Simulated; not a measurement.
## TaTiCN: phonons with PBEsol

The system is TaTiCN.

```xyz
4
Lattice="1.5466 0.8929 5.0848 -1.5466 0.8929 5.0848 0.0000 -1.7858 5.0848" Properties=species:S:1:pos:R:3 pbc="T T T"
Ta    0.0000    0.0000   11.3941
Ti    0.0000    0.0000    3.8806
N     0.0000    0.0000    7.6380
C     0.0000    0.0000   15.2231
```

The cell comes from a database or a generator and needn't be the stable form of this composition.

| Quantity | Value |
| --- | --- |
| Program | unnamed code |
| Task | phonons |
| Functional | PBEsol |
| Potentials or basis | built-in PAW |
| Cutoff | 420 eV (not typed: the program's choice for these potentials) |
| k mesh | 8 × 8 × 8 |
| Occupations | fermi-dirac, width 0.05 eV |
| Spin | no spin polarisation |

The band gap on the k mesh is none (metal or under the smearing width). The highest phonon frequency at Γ is 650 cm⁻¹.

Levels at points of the mesh, in eV from the Fermi level:
```
              k point  band 14  band 15  band 16  band 17  band 18  band 19  band 20  band 21
   (0.00, 0.00, 0.00)    -1.41    -1.23    -1.23    -0.77    -0.77    -0.76     0.76     0.76
  (0.00, 0.00, -0.50)    -4.72    -4.23    -3.47    -1.04     0.38     2.07     2.46     3.56
  (0.00, -0.50, 0.00)    -4.72    -4.23    -3.47    -1.04     0.38     2.07     2.46     3.56
 (0.00, -0.50, -0.50)    -4.62    -3.59    -2.43    -2.29     1.93     2.06     2.17     2.72
 (-0.50, -0.50, 0.00)    -4.62    -3.59    -2.43    -2.29     1.93     2.06     2.17     2.72
(-0.50, -0.50, -0.50)    -4.56    -3.42    -3.42     0.28     0.28     0.55     0.95     0.95
```

Phonon frequencies in cm⁻¹ (negative: imaginary):
```
              q point                                frequencies
(0.000, 0.000, 0.000)  0 0 0 165 165 296 415 415 488 643 643 650
```

Wall time 53 s on 2 threads of Intel(R) Xeon(R) 6975P-C (Granite Rapids) (shared host), peak memory 0.87 GiB.

 Spin-orbit coupling is left out, which matters for the levels of Ta.
